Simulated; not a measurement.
# WO (septet): B2PLYP, RPA-PBE over vertical spin and charge gaps, def2-SVP

Aim: run WO (septet) with these functionals over vertical spin and charge gaps, and hold them against the top wave-function level at the same points.

Method: def2-SVP, all electrons in the functionals, frozen cores in the correlation of double hybrids and RPA; program: unnamed code, Gaussian basis.

Plan: B2PLYP, RPA-PBE, at charge 0, septet; charge 0, quintet; charge 0, nonet; charge 1, sextet; charge 1, octet.

17 further runs of the same task are left out: 2 for a known fault of the program, 5 that didn't finish, 10 set aside as unsound or not needed. Runs told in other sessions of the task aren't counted.

### Step 1. What is computed

The geometry is a PBE0/def2-TZVP stationary point (not a proven minimum). No spin-orbit coupling is included. Elements past krypton take def2 core potentials.

2 atoms, charge 0, spin multiplicity 7.

Atoms are counted from 1 here; the program's logs count them from 0.

Bond lengths: W1–O2 1.995 Å.

No dispersion term is added.

The geometry shown and the zero of energy belong to the point charge 0, septet. The yardstick, UCCSD(T), and other wave-function levels (R restricted, U unrestricted, valence and pair active spaces) come from earlier runs.

### Step 2. B2PLYP, charge 0, septet

Contents of in.yaml:

```yaml
crystal:
  periodic: [false, false, false]
  atoms:
    - {symbol: W, position_ang: [0.000000, 0.000000, 0.000000]}
    - {symbol: O, position_ang: [0.000000, 0.000000, 1.994600]}
basis:
  gaussian: {orbitals: def2-SVP}
magnetization: {spin_polarized: true, initial_magnetization: 6}
hamiltonian: {xc: {name: B2PLYP}}
correlation: {electrons: outside_noble_gas}
```

Launch:

```console
dft run in.yaml --threads 1 --pin off --events-out ev --progress --plain --max-ram 2393MiB
```

Standard output:

```text
Functional definition: B2PLYP
  name "B2PLYP"
  cite "Grimme, J. Chem. Phys. 124, 034108 (2006) doi:10.1063/1.2148954"
  cite "Becke, Phys. Rev. A 38, 3098 (1988) doi:10.1103/PhysRevA.38.3098"
  cite "Lee, Yang & Parr, Phys. Rev. B 37, 785 (1988) doi:10.1103/PhysRevB.37.785"
  parameter a = 0.53
  parameter c = 0.27
  exchange = (1 - a)*b88_x + a*exact_x
  correlation = (1 - c)*lyp_c + c*(mp2_os + mp2_ss)
443 factors; integrals over basis functions are off by at most 1.0e-3 eV
mean field evaluation 1: about -3854.7078 eV, gradient 1.3e1 eV
mean field evaluation 2: about -3854.8261 eV, gradient 1.3e1 eV
mean field evaluation 4: about -3855.8397 eV, gradient 3.6e0 eV
mean field evaluation 8: about -3855.9802 eV, gradient 1.6e-1 eV
mean field evaluation 16: about -3855.9807 eV, gradient 3.3e-4 eV
mean field evaluation 32: about -3855.2031 eV, gradient 6.4e0 eV
mean field -3855.98073861 eV, -141.7046784665 hartree, gradient 4.2e-6 eV, S^2 12.006422; 4 other end points of the search recorded, 0 dependent functions left out
5 core orbitals not correlated: weight in the atoms' cores, before any rotation towards them, 0.996 or more for the frozen orbitals, at most 0.003 for the correlated occupied ones
reference -3855.98085224 eV, -141.7046826420 hartree; 9, 3 occupied and 32, 38 virtual orbitals, 443 factors
second order -7.09921291 eV of doubles, -0.00000000 eV of singles
Total energy: -3857.89763972 eV, -141.7751232828 hartree
```

It took 3.7 s on 1 thread of Arm Neoverse V1, shared host.

From the report: ⟨S²⟩ of the determinant 12.006 (pure septet: 12.00).

### Step 3. B2PLYP, charge 0, quintet

in.yaml, as its differences from that of step 2:

```diff
@@ -7,3 +7,3 @@
   gaussian: {orbitals: def2-SVP}
-magnetization: {spin_polarized: true, initial_magnetization: 6}
+magnetization: {spin_polarized: true, initial_magnetization: 4}
 hamiltonian: {xc: {name: B2PLYP}}
```

The command is unchanged.

Standard output (excerpt; [...] marks lines left out):

```text
Functional definition: B2PLYP
  name "B2PLYP"
  cite "Grimme, J. Chem. Phys. 124, 034108 (2006) doi:10.1063/1.2148954"
  cite "Becke, Phys. Rev. A 38, 3098 (1988) doi:10.1103/PhysRevA.38.3098"
  cite "Lee, Yang & Parr, Phys. Rev. B 37, 785 (1988) doi:10.1103/PhysRevB.37.785"
[...]
443 factors; integrals over basis functions are off by at most 1.0e-3 eV
[...]
mean field -3857.00885366 eV, -141.7424609974 hartree, gradient 2.0e-6 eV, S^2 6.653280; 14 other end points of the search recorded, 0 dependent functions left out
5 core orbitals not correlated: weight in the atoms' cores, before any rotation towards them, 0.996 or more for the frozen orbitals, at most 0.003 for the correlated occupied ones
reference -3857.00896877 eV, -141.7424652276 hartree; 8, 4 occupied and 33, 37 virtual orbitals, 443 factors
second order -8.96497377 eV of doubles, -0.00000000 eV of singles
Total energy: -3859.42951168 eV, -141.8314185391 hartree
```

It took 20 s on 1 thread of Arm Neoverse V1, shared host.

From the report: ⟨S²⟩ of the determinant 6.653 (pure quintet: 6.00). The determinant of B2PLYP (⟨S²⟩ 6.65) is far from a pure spin state, so its energy mixes those of several spin states; that is harmless only where they are near-degenerate.

From charge 0, septet: -35.3 kcal/mol.

### Step 4. B2PLYP, charge 0, nonet

in.yaml, as its differences from that of step 3:

```diff
@@ -7,3 +7,3 @@
   gaussian: {orbitals: def2-SVP}
-magnetization: {spin_polarized: true, initial_magnetization: 4}
+magnetization: {spin_polarized: true, initial_magnetization: 8}
 hamiltonian: {xc: {name: B2PLYP}}
```

Same command.

Standard output (excerpt; [...] marks lines left out):

```text
Functional definition: B2PLYP
  name "B2PLYP"
  cite "Grimme, J. Chem. Phys. 124, 034108 (2006) doi:10.1063/1.2148954"
  cite "Becke, Phys. Rev. A 38, 3098 (1988) doi:10.1103/PhysRevA.38.3098"
  cite "Lee, Yang & Parr, Phys. Rev. B 37, 785 (1988) doi:10.1103/PhysRevB.37.785"
[...]
443 factors; integrals over basis functions are off by at most 1.0e-3 eV
[...]
mean field -3851.10830604 eV, -141.5256198721 hartree, gradient 3.7e-6 eV, S^2 20.005110; 6 other end points of the search recorded, 0 dependent functions left out
5 core orbitals not correlated: weight in the atoms' cores, before any rotation towards them, 0.989 or more for the frozen orbitals, at most 0.009 for the correlated occupied ones
reference -3851.10842921 eV, -141.5256243983 hartree; 10, 2 occupied and 31, 39 virtual orbitals, 443 factors
second order -5.26123407 eV of doubles, -0.00000000 eV of singles
Total energy: -3852.52896241 eV, -141.5778280305 hartree
```

Wall time 4.1 s (1 thread of Arm Neoverse V1, shared host).

From the report: ⟨S²⟩ of the determinant 20.005 (pure nonet: 20.00).

From charge 0, septet: +123.8 kcal/mol.

### Step 5. B2PLYP, charge 1, sextet

in.yaml, as its differences from that of step 4:

```diff
@@ -7,3 +7,4 @@
   gaussian: {orbitals: def2-SVP}
-magnetization: {spin_polarized: true, initial_magnetization: 8}
+total_charge: 1
+magnetization: {spin_polarized: true, initial_magnetization: 5}
 hamiltonian: {xc: {name: B2PLYP}}
```

Launched as before.

Standard output (excerpt; [...] marks lines left out):

```text
Functional definition: B2PLYP
  name "B2PLYP"
  cite "Grimme, J. Chem. Phys. 124, 034108 (2006) doi:10.1063/1.2148954"
  cite "Becke, Phys. Rev. A 38, 3098 (1988) doi:10.1103/PhysRevA.38.3098"
  cite "Lee, Yang & Parr, Phys. Rev. B 37, 785 (1988) doi:10.1103/PhysRevB.37.785"
[...]
443 factors; integrals over basis functions are off by at most 1.0e-3 eV
[...]
mean field -3848.26188106 eV, -141.4210156835 hartree, gradient 1.2e-6 eV, S^2 8.758143; 9 other end points of the search recorded, 0 dependent functions left out
5 core orbitals not correlated: weight in the atoms' cores, before any rotation towards them, 0.997 or more for the frozen orbitals, at most 0.002 for the correlated occupied ones
reference -3848.26200188 eV, -141.4210201236 hartree; 8, 3 occupied and 33, 38 virtual orbitals, 443 factors
second order -7.45088465 eV of doubles, -0.00000000 eV of singles
Total energy: -3850.27374074 eV, -141.4949501629 hartree
```

Wall time 10 s (1 thread of Arm Neoverse V1, shared host).

From the report: ⟨S²⟩ of the determinant 8.758 (pure sextet: 8.75).

From charge 0, septet: +175.8 kcal/mol.

### Step 6. B2PLYP, charge 1, octet

in.yaml, as its differences from that of step 5:

```diff
@@ -8,3 +8,3 @@
 total_charge: 1
-magnetization: {spin_polarized: true, initial_magnetization: 5}
+magnetization: {spin_polarized: true, initial_magnetization: 7}
 hamiltonian: {xc: {name: B2PLYP}}
```

Same command.

Standard output (excerpt; [...] marks lines left out):

```text
Functional definition: B2PLYP
  name "B2PLYP"
  cite "Grimme, J. Chem. Phys. 124, 034108 (2006) doi:10.1063/1.2148954"
  cite "Becke, Phys. Rev. A 38, 3098 (1988) doi:10.1103/PhysRevA.38.3098"
  cite "Lee, Yang & Parr, Phys. Rev. B 37, 785 (1988) doi:10.1103/PhysRevB.37.785"
[...]
443 factors; integrals over basis functions are off by at most 1.0e-3 eV
[...]
mean field -3845.95208260 eV, -141.3361321556 hartree, gradient 2.0e-6 eV, S^2 15.755083; 4 other end points of the search recorded, 0 dependent functions left out
5 core orbitals not correlated: weight in the atoms' cores, before any rotation towards them, 0.992 or more for the frozen orbitals, at most 0.006 for the correlated occupied ones
reference -3845.95220413 eV, -141.3361366219 hartree; 9, 2 occupied and 32, 39 virtual orbitals, 443 factors
second order -4.76255841 eV of doubles, -0.00000000 eV of singles
Total energy: -3847.23809490 eV, -141.3833922361 hartree
```

Run time: 3.8 s. Hardware: 1 thread of Arm Neoverse V1, shared host.

From the report: ⟨S²⟩ of the determinant 15.755 (pure octet: 15.75).

From charge 0, septet: +245.8 kcal/mol.

### Step 7. RPA-PBE, charge 0, septet

Contents of in.yaml:

```yaml
crystal:
  periodic: [false, false, false]
  atoms:
    - {symbol: W, position_ang: [0.000000, 0.000000, 0.000000]}
    - {symbol: O, position_ang: [0.000000, 0.000000, 1.994600]}
basis:
  gaussian: {orbitals: def2-SVP}
magnetization: {spin_polarized: true, initial_magnetization: 6}
hamiltonian: {xc: {name: PBE}}
correlation: {method: rpa, electrons: outside_noble_gas}
```

Launched as before.

Standard output (excerpt; [...] marks lines left out):

```text
Functional definition: PBE
  name "PBE"
  cite "Perdew, Burke & Ernzerhof, Phys. Rev. Lett. 77, 3865 (1996) doi:10.1103/PhysRevLett.77.3865"
  parent pbe
[...]
443 factors; integrals over basis functions are off by at most 1.0e-3 eV
[...]
mean field -3864.16627252 eV, -142.0054912891 hartree, gradient 4.0e-6 eV, S^2 12.004896; 10 other end points of the search recorded, 0 dependent functions left out
5 core orbitals not correlated: weight in the atoms' cores, before any rotation towards them, 0.998 or more for the frozen orbitals, at most 0.002 for the correlated occupied ones
reference -3839.05051955 eV, -141.0825043915 hartree; 9, 3 occupied and 32, 38 virtual orbitals, 443 factors
Total energy: -3849.54998938 eV, -141.4683527910 hartree
```

Run time: 9.5 s. Hardware: 1 thread of Arm Neoverse V1, shared host.

From the report: ⟨S²⟩ of the determinant 12.005 (pure septet: 12.00).

### Step 8. RPA-PBE, charge 0, quintet

in.yaml, as its differences from that of step 7:

```diff
@@ -7,3 +7,3 @@
   gaussian: {orbitals: def2-SVP}
-magnetization: {spin_polarized: true, initial_magnetization: 6}
+magnetization: {spin_polarized: true, initial_magnetization: 4}
 hamiltonian: {xc: {name: PBE}}
```

Launched as before.

Standard output (excerpt; [...] marks lines left out):

```text
Functional definition: PBE
  name "PBE"
  cite "Perdew, Burke & Ernzerhof, Phys. Rev. Lett. 77, 3865 (1996) doi:10.1103/PhysRevLett.77.3865"
  parent pbe
[...]
443 factors; integrals over basis functions are off by at most 1.0e-3 eV
[...]
mean field -3866.34237531 eV, -142.0854615917 hartree, gradient 1.3e-6 eV, S^2 6.126590; 8 other end points of the search recorded, 0 dependent functions left out
5 core orbitals not correlated: weight in the atoms' cores, before any rotation towards them, 0.998 or more for the frozen orbitals, at most 0.001 for the correlated occupied ones
reference -3838.00567911 eV, -141.0441072135 hartree; 8, 4 occupied and 33, 37 virtual orbitals, 443 factors
Total energy: -3851.49318374 eV, -141.5397638665 hartree
```

It took 11 s on 1 thread of Arm Neoverse V1, shared host.

From the report: ⟨S²⟩ of the determinant 6.127 (pure quintet: 6.00).

From charge 0, septet: -44.8 kcal/mol.

### Step 9. RPA-PBE, charge 0, nonet

in.yaml, as its differences from that of step 8:

```diff
@@ -7,3 +7,3 @@
   gaussian: {orbitals: def2-SVP}
-magnetization: {spin_polarized: true, initial_magnetization: 4}
+magnetization: {spin_polarized: true, initial_magnetization: 8}
 hamiltonian: {xc: {name: PBE}}
```

Same command.

Standard output (excerpt; [...] marks lines left out):

```text
Functional definition: PBE
  name "PBE"
  cite "Perdew, Burke & Ernzerhof, Phys. Rev. Lett. 77, 3865 (1996) doi:10.1103/PhysRevLett.77.3865"
  parent pbe
[...]
443 factors; integrals over basis functions are off by at most 1.0e-3 eV
[...]
mean field -3858.54956481 eV, -141.7990810879 hartree, gradient 3.4e-6 eV, S^2 20.002566; 10 other end points of the search recorded, 0 dependent functions left out
5 core orbitals not correlated: weight in the atoms' cores, before any rotation towards them, 0.993 or more for the frozen orbitals, at most 0.006 for the correlated occupied ones
reference -3835.77509882 eV, -140.9621348998 hartree; 10, 2 occupied and 31, 39 virtual orbitals, 443 factors
Total energy: -3844.56297788 eV, -141.2850834989 hartree
```

Wall time 9 s (1 thread of Arm Neoverse V1, shared host).

From the report: ⟨S²⟩ of the determinant 20.003 (pure nonet: 20.00).

From charge 0, septet: +115.0 kcal/mol.

### Step 10. RPA-PBE, charge 1, sextet

in.yaml, as its differences from that of step 9:

```diff
@@ -7,3 +7,4 @@
   gaussian: {orbitals: def2-SVP}
-magnetization: {spin_polarized: true, initial_magnetization: 8}
+total_charge: 1
+magnetization: {spin_polarized: true, initial_magnetization: 5}
 hamiltonian: {xc: {name: PBE}}
```

The command is unchanged.

Standard output (excerpt; [...] marks lines left out):

```text
Functional definition: PBE
  name "PBE"
  cite "Perdew, Burke & Ernzerhof, Phys. Rev. Lett. 77, 3865 (1996) doi:10.1103/PhysRevLett.77.3865"
  parent pbe
[...]
443 factors; integrals over basis functions are off by at most 1.0e-3 eV
[...]
mean field -3856.36664792 eV, -141.7188603720 hartree, gradient 2.1e-6 eV, S^2 8.767040; 15 other end points of the search recorded, 0 dependent functions left out
5 core orbitals not correlated: weight in the atoms' cores, before any rotation towards them, 0.998 or more for the frozen orbitals, at most 0.001 for the correlated occupied ones
reference -3831.32372730 eV, -140.7985500138 hartree; 8, 3 occupied and 33, 38 virtual orbitals, 443 factors
Total energy: -3841.99801686 eV, -141.1908229199 hartree
```

It took 15 s on 1 thread of Arm Neoverse V1, shared host.

From the report: ⟨S²⟩ of the determinant 8.767 (pure sextet: 8.75).

From charge 0, septet: +174.2 kcal/mol.

### Step 11. RPA-PBE, charge 1, octet

in.yaml, as its differences from that of step 10:

```diff
@@ -8,3 +8,3 @@
 total_charge: 1
-magnetization: {spin_polarized: true, initial_magnetization: 5}
+magnetization: {spin_polarized: true, initial_magnetization: 7}
 hamiltonian: {xc: {name: PBE}}
```

Same command.

Standard output (excerpt; [...] marks lines left out):

```text
Functional definition: PBE
  name "PBE"
  cite "Perdew, Burke & Ernzerhof, Phys. Rev. Lett. 77, 3865 (1996) doi:10.1103/PhysRevLett.77.3865"
  parent pbe
[...]
443 factors; integrals over basis functions are off by at most 1.0e-3 eV
[...]
mean field -3852.92701298 eV, -141.5924561191 hartree, gradient 9.1e-7 eV, S^2 15.752812; 7 other end points of the search recorded, 0 dependent functions left out
5 core orbitals not correlated: weight in the atoms' cores, before any rotation towards them, 0.995 or more for the frozen orbitals, at most 0.004 for the correlated occupied ones
reference -3830.87648556 eV, -140.7821141830 hartree; 9, 2 occupied and 32, 39 virtual orbitals, 443 factors
Total energy: -3839.06083256 eV, -141.0828833877 hartree
```

Run time: 6.5 s. Hardware: 1 thread of Arm Neoverse V1, shared host.

From the report: ⟨S²⟩ of the determinant 15.753 (pure octet: 15.75).

From charge 0, septet: +241.9 kcal/mol.

### Step 12. The comparison

No level is safe as a reference over these points; UCCSD(T) serves as a yardstick only. It comes from earlier runs at the same points. Energies in kcal/mol, counted from charge 0, septet; blanks weren't run or aren't comparable.

```tsv
level	septet to quintet	septet to nonet	ionisation to the sextet cation	ionisation to the octet cation
UCCSD(T)	-40.4	113.5	172.0	235.0
B2PLYP	-35.3	123.8	175.8	245.8
RPA-PBE	-44.8	115.0	174.2	241.9
```

Largest miss and mean time a point (UCCSD(T) took 14 s a point; shared hosts):

```tsv
level	largest miss (kcal/mol)	where	time a point
B2PLYP	+10.8	ionisation to the octet cation	8.2 s
RPA-PBE	+6.9	ionisation to the octet cation	10 s
```

### Step 13. What came out

```
                                 quantity                                            value
              septet to quintet, UCCSD(T)                                   -40.4 kcal/mol
                septet to nonet, UCCSD(T)                                   113.5 kcal/mol
ionisation to the sextet cation, UCCSD(T)                                   172.0 kcal/mol
 ionisation to the octet cation, UCCSD(T)                                   235.0 kcal/mol
                     largest miss, B2PLYP  +10.8 kcal/mol (ionisation to the octet cation)
                    largest miss, RPA-PBE   +6.9 kcal/mol (ionisation to the octet cation)
```

In words: Of the functionals, RPA-PBE keep the smallest largest miss at the points compared (at most 6.9 kcal/mol) and B2PLYP strays most (10.8 kcal/mol, at ionisation to the octet cation). B2PLYP clearly breaks the spin symmetry at some points (⟨S²⟩ up to 0.65 above the pure value), so energy there is bought with a mixed spin. Functionals and the yardstick converge differently with the basis, so part of each miss in def2-SVP is the basis. The yardstick itself may be off where one determinant is a poor start.
